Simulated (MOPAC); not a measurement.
# MNDO run of C7H8 (toluene)

Aim: the adiabatic ionisation energy of C7H8 (toluene) at MNDO, from 2 runs. 

The results are computed with MOPAC 23.2.5.

6 further runs of the same task are left out: 6 set aside as unsound or not needed.

**Measured values to compare with.**

From NIST CCCBDB, for the gas: dipole moment 0.33 D.

From Active Thermochemical Tables, for the gas at 298.15 K: heat of formation 12 kcal/mol.

The results are compared with them further down.

### 1 The structure to begin with

The species is C7H8 (15 atoms), meant as a singlet with charge 0. As SMILES, `Cc1ccccc1`. All atoms were displaced at random from a relaxed shape. The run starts from this shape.

Bond lengths: C1–C2 1.504 Å, C2–C3 1.414 Å, C3–C4 1.372 Å, C4–C5 1.364 Å, C5–C6 1.418 Å, C2–C7 1.379 Å, C6–C7 1.372 Å, C1–H8 1.110 Å, C1–H9 1.104 Å, C1–H10 1.064 Å, C3–H11 1.081 Å, C4–H12 1.076 Å, C5–H13 1.096 Å, C6–H14 1.072 Å, C7–H15 1.102 Å. Some angles: C1–C2–C3 120.7°, C1–C2–C7 121.0°, C3–C2–C7 118.2°, C2–C3–C4 120.1°, C3–C4–C5 121.3°, C4–C5–C6 119.3°, C5–C6–C7 119.1°, C2–C7–C6 121.9°, C2–C1–H8 110.0°, C2–C1–H9 111.4°.

### 2 A structure relaxation at MNDO

The input, job.mop:

```
MNDO CYCLES=300 GNORM=0.05 DISP MULLIK BONDS AUX(PRECISION=6) THREADS=1
C7H8, MNDO

C     -0.458474    -0.214287     2.156104
C     -0.166794    -0.076110     0.687003
C      0.624456    -1.035581     0.014130
C      0.935608    -0.862844    -1.311179
C      0.427480     0.181161    -2.027682
C     -0.337674     1.171940    -1.361277
C     -0.641767     0.998981    -0.034468
H     -0.465887    -1.286762     2.442824
H      0.313263     0.284402     2.768707
H     -1.405398     0.202376     2.403718
H      0.964011    -1.887622     0.585516
H      1.514325    -1.611543    -1.823346
H      0.677916     0.321295    -3.085815
H     -0.705010     2.024065    -1.898629
H     -1.255173     1.762335     0.471782
```

On the command line:

```bash
mopac job.mop
```

job.out:

```text
MOPAC v23.2.5
MNDO CALCULATION RESULTS
[...]
 *  GNORM      - EXIT WHEN GRADIENT NORM DROPS BELOW 0.050
[...]
           Empirical Formula: C7 H8  =    15 atoms
      MOLECULAR POINT GROUP   :   Cs
[...]
 CYCLE:     1 TIME:   0.008 TIME LEFT:  2.00D  GRAD.:   143.559 HEAT:  19.73510
[...]
 CYCLE:    42 TIME:   0.000 TIME LEFT:  2.00D  GRAD.:     0.037 HEAT:  13.47760
[...]
     SCF FIELD WAS ACHIEVED
[...]
                              SUM =         13.47760 KCAL/MOL = FINAL HEAT OF FORMATION
          TOTAL ENERGY            =      -1008.11830 EV
          ELECTRONIC ENERGY       =      -4263.09674 EV
          CORE-CORE REPULSION     =       3254.97844 EV
          COSMO AREA              =        138.91 SQUARE ANGSTROMS
          COSMO VOLUME            =        130.29 CUBIC ANGSTROMS
          GRADIENT NORM           =          0.03651          =       0.00943 PER ATOM
          IONIZATION POTENTIAL    =          9.278702 EV
          HOMO LUMO ENERGIES (EV) =         -9.279  0.245
          NO. OF FILLED LEVELS    =         18
          MOLECULAR WEIGHT        =         92.1402         POINT GROUP:  Cs
[...]
                             CARTESIAN COORDINATES
   1    C       -0.465630614    -0.230149566     2.177558812
   2    C       -0.160327875    -0.082649038     0.711357061
   3    C        0.630977063    -1.038888074     0.031934800
   4    C        0.928222926    -0.893734226    -1.334159916
   5    C        0.441092529     0.212971040    -2.049940935
   6    C       -0.344865425     1.173056146    -1.390134843
   7    C       -0.641478817     1.026449039    -0.024186805
   8    H       -0.484928065    -1.293527259     2.493323136
   9    H        0.304830599     0.288418322     2.787517933
  10    H       -1.452275527     0.203481239     2.441222403
  11    H        1.022699876    -1.907043476     0.565022257
  12    H        1.538699544    -1.643485921    -1.838640754
  13    H        0.671034216     0.326024509    -3.109572878
[...]
              NET ATOMIC CHARGES AND DIPOLE CONTRIBUTIONS
  ATOM NO.   TYPE          CHARGE      No. of ELECS.   s-Pop       p-Pop
    1          C           0.081093        3.9189     1.20747     2.71144
    2          C          -0.100704        4.1007     1.20649     2.89421
    3          C          -0.040857        4.0409     1.21062     2.83024
    4          C          -0.064096        4.0641     1.21001     2.85409
    5          C          -0.053111        4.0531     1.21000     2.84311
    6          C          -0.064071        4.0641     1.21000     2.85407
    7          C          -0.040942        4.0409     1.21062     2.83032
    8          H          -0.004433        1.0044     1.00443
    9          H          -0.002213        1.0022     1.00221
   10          H          -0.004302        1.0043     1.00430
   11          H           0.057283        0.9427     0.94272
   12          H           0.059622        0.9404     0.94038
[...]
 DIPOLE           X         Y         Z       TOTAL
 POINT-CHG.     0.006     0.005     0.039     0.040
 HYBRID         0.022     0.011    -0.082     0.085
 SUM            0.027     0.016    -0.043     0.053
[...]
 * JOB ENDED NORMALLY *
[...]
```

It took 0.1 s on 1 thread of Intel Xeon 6975P-C (Granite Rapids), shared host.

The path in brief:

| step | energy from the first frame kept (eV) | largest force (eV/Å) |
| --- | --- | --- |
| 0 | 0.0000 | 2.9323 |
| 2 | -0.1669 | 2.5031 |
| 4 | -0.2321 | 1.2259 |
| 6 | -0.2628 | 0.4554 |
| 8 | -0.2682 | 0.2384 |
| 10 | -0.2697 | 0.1572 |
| 12 | -0.2703 | 0.0734 |
| 14 | -0.2703 | 0.1031 |
| 16 | -0.2708 | 0.0430 |
| 18 | -0.2709 | 0.0489 |
| 20 | -0.2710 | 0.0659 |
| 22 | -0.2711 | 0.0367 |
| 24 | -0.2712 | 0.0130 |
| 26 | -0.2712 | 0.0109 |
| 28 | -0.2712 | 0.0096 |
| 30 | -0.2713 | 0.0075 |
| 32 | -0.2713 | 0.0076 |
| 34 | -0.2713 | 0.0067 |
| 36 | -0.2713 | 0.0053 |
| 38 | -0.2713 | 0.0024 |
| 40 | -0.2714 | 0.0009 |
| 41 | -0.2714 | 0.0007 |

After the run. Bond lengths: C1–C2 1.505 Å, C2–C3 1.415 Å, C3–C4 1.406 Å, C4–C5 1.405 Å, C5–C6 1.405 Å, C2–C7 1.415 Å, C6–C7 1.405 Å, C1–H8 1.109 Å, C1–H9 1.111 Å, C1–H10 1.110 Å, C3–H11 1.091 Å, C4–H12 1.091 Å, C5–H13 1.090 Å, C6–H14 1.091 Å, C7–H15 1.091 Å. Some angles: C1–C2–C3 121.0°, C1–C2–C7 120.9°, C3–C2–C7 118.0°, C2–C3–C4 121.0°, C3–C4–C5 120.2°, C4–C5–C6 119.5°, C5–C6–C7 120.2°, C2–C7–C6 121.0°, C2–C1–H8 112.0°, C2–C1–H9 110.4°.

### 3 The doublet cation: a geometry optimisation at MNDO

The input, mol.mop:

```
MNDO DISP CHARGE=1 GNORM=0.05 CYCLES=300 DOUBLET AUX(PRECISION=6) T=10M THREADS=1
C7H8, MNDO

C     -0.465631 1    -0.230150 1     2.177559 1
C     -0.160328 1    -0.082649 1     0.711357 1
C      0.630977 1    -1.038888 1     0.031935 1
C      0.928223 1    -0.893734 1    -1.334160 1
C      0.441093 1     0.212971 1    -2.049941 1
C     -0.344865 1     1.173056 1    -1.390135 1
C     -0.641479 1     1.026449 1    -0.024187 1
H     -0.484928 1    -1.293527 1     2.493323 1
H      0.304831 1     0.288418 1     2.787518 1
H     -1.452276 1     0.203481 1     2.441222 1
H      1.022700 1    -1.907043 1     0.565022 1
H      1.538700 1    -1.643486 1    -1.838641 1
H      0.671034 1     0.326025 1    -3.109573 1
H     -0.726592 1     2.035000 1    -1.938437 1
H     -1.253217 1     1.786577 1     0.465022 1
```

On the command line:

```bash
mopac mol.mop
```

mol.out:

```text
MOPAC v23.2.5
MNDO CALCULATION RESULTS
[...]
 *  GNORM      - EXIT WHEN GRADIENT NORM DROPS BELOW 0.050
[...]
           Empirical Formula: C7 H8  =    15 atoms
      MOLECULAR POINT GROUP   :   Cs
[...]
 CYCLE:     1 TIME:   0.008 TIME LEFT: 10.00M  GRAD.:   132.615 HEAT:  216.9113
[...]
 CYCLE:    34 TIME:   0.000 TIME LEFT: 10.00M  GRAD.:     0.047 HEAT:  212.9716
[...]
     SCF FIELD WAS ACHIEVED
[...]
                              SUM =        212.97165 KCAL/MOL = FINAL HEAT OF FORMATION
          TOTAL ENERGY            =       -999.46742 EV
          ELECTRONIC ENERGY       =      -4232.92337 EV
          CORE-CORE REPULSION     =       3233.45595 EV
          COSMO AREA              =        139.71 SQUARE ANGSTROMS
          COSMO VOLUME            =        130.99 CUBIC ANGSTROMS
          GRADIENT NORM           =          0.04710          =       0.01216 PER ATOM
          IONIZATION POTENTIAL    =         15.119101 EV
          ALPHA SOMO LUMO (EV)    =        -15.119 -6.471
          BETA  SOMO LUMO (EV)    =        -15.417 -8.025
          NO. OF ALPHA ELECTRONS  =         18
          NO. OF BETA  ELECTRONS  =         17
          MOLECULAR WEIGHT        =         92.1402         POINT GROUP:  Cs
[...]
                             CARTESIAN COORDINATES
   1    C       -0.472452030    -0.234587723     2.181129618
   2    C       -0.162737650    -0.085410035     0.723484042
   3    C        0.652259771    -1.065468029     0.021924409
   4    C        0.941410896    -0.919238465    -1.323646832
   5    C        0.440817738     0.213884091    -2.056625729
   6    C       -0.361563192     1.197051966    -1.382068544
   7    C       -0.654595710     1.057199231    -0.036291553
   8    H       -0.479494271    -1.296984179     2.499331593
   9    H        0.309606623     0.294653914     2.773126395
  10    H       -1.455405373     0.207585071     2.443534927
  11    H        1.037459890    -1.927564164     0.573451408
  12    H        1.551997053    -1.658895011    -1.848391794
  13    H        0.670698629     0.325702121    -3.118100958
[...]
              NET ATOMIC CHARGES AND DIPOLE CONTRIBUTIONS
  ATOM NO.   TYPE          CHARGE      No. of ELECS.   s-Pop       p-Pop
    1          C           0.005198        3.9948     1.21628     2.77852
    2          C           0.143393        3.8566     1.25336     2.60325
    3          C          -0.018733        4.0187     1.22816     2.79058
    4          C          -0.019458        4.0195     1.22539     2.79407
    5          C           0.133792        3.8662     1.24784     2.61837
    6          C          -0.030734        4.0307     1.22434     2.80639
    7          C          -0.008372        4.0084     1.22943     2.77895
    8          H           0.054929        0.9451     0.94507
    9          H           0.070890        0.9291     0.92911
   10          H           0.055552        0.9444     0.94445
   11          H           0.121447        0.8786     0.87855
   12          H           0.124161        0.8758     0.87584
[...]
 DIPOLE           X         Y         Z       TOTAL
 POINT-CHG.     0.213     0.115    -0.600     0.647
 HYBRID         0.038     0.019    -0.149     0.155
 SUM            0.251     0.134    -0.749     0.801
[...]
                    (S**2)  =    0.833128
[...]
 * JOB ENDED NORMALLY *
[...]
```

It took 0.12 s on 1 thread of Intel Xeon 6975P-C (Granite Rapids), shared host.

Steps, from the record of the run:

| step | energy from the first frame kept (eV) | largest force (eV/Å) |
| --- | --- | --- |
| 0 | 0.0000 | 2.7301 |
| 2 | -0.1382 | 1.0002 |
| 4 | -0.1637 | 0.2634 |
| 6 | -0.1693 | 0.2084 |
| 8 | -0.1705 | 0.0540 |
| 10 | -0.1706 | 0.0972 |
| 12 | -0.1707 | 0.0668 |
| 14 | -0.1708 | 0.0131 |
| 16 | -0.1708 | 0.0084 |
| 18 | -0.1708 | 0.0045 |
| 20 | -0.1708 | 0.0070 |
| 22 | -0.1708 | 0.0027 |
| 24 | -0.1708 | 0.0019 |
| 26 | -0.1708 | 0.0027 |
| 28 | -0.1708 | 0.0023 |
| 30 | -0.1708 | 0.0015 |
| 32 | -0.1708 | 0.0013 |
| 33 | -0.1708 | 0.0008 |

After the run. Bond lengths: C1–C2 1.498 Å, C2–C3 1.455 Å, C3–C4 1.384 Å, C4–C5 1.439 Å, C5–C6 1.437 Å, C2–C7 1.458 Å, C6–C7 1.384 Å, C1–H8 1.109 Å, C1–H9 1.115 Å, C1–H10 1.109 Å, C3–H11 1.094 Å, C4–H12 1.093 Å, C5–H13 1.092 Å, C6–H14 1.093 Å, C7–H15 1.093 Å. Some angles: C1–C2–C3 121.2°, C1–C2–C7 121.0°, C3–C2–C7 117.8°, C2–C3–C4 121.0°, C3–C4–C5 120.4°, C4–C5–C6 119.6°, C5–C6–C7 120.4°, C2–C7–C6 121.0°, C2–C1–H8 112.1°, C2–C1–H9 108.9°.

### 4 Outcome

At MNDO:

```
                                                               quantity           value
                                   run 1, MNDO: total energy at the end    -37.04766 Eh
                                             run 1, MNDO: dipole moment          0.05 D
                                               run 1, MNDO: HOMO energy        -9.28 eV
                                               run 1, MNDO: LUMO energy         0.24 eV
                                             run 1, MNDO: HOMO–LUMO gap         9.52 eV
                                         run 1, MNDO: heat of formation   13.5 kcal/mol
                                doublet cation: total energy at the end    -36.72975 Eh
                             doublet cation: HOMO energy (over α and β)       -15.12 eV
                             doublet cation: LUMO energy (over α and β)        -8.03 eV
                                      doublet cation: heat of formation  213.0 kcal/mol
                                                   doublet cation: ⟨S²⟩           0.833
adiabatic ionisation energy (to the doublet cation, no zero-point term)        8.651 eV
```

What this shows: The adiabatic ionisation energy (to the doublet cation, no zero-point term) is 8.65 eV (199 kcal/mol). The optimisation (run 1, MNDO) took 41 steps and changed the energy by -0.271 eV. Mulliken charges (run 1, MNDO) run from -0.12 on C2 to +0.10 on H13. Experiment gives 0.33 D for the dipole moment (NIST CCCBDB), so the computed value is 0.28 D (84 %) too low. The measured heat of formation at 298 K is 12.0 kcal/mol (Active Thermochemical Tables); the method is off by +1.4 kcal/mol. The optimisation (doublet cation) took 33 steps and changed the energy by -0.171 eV.
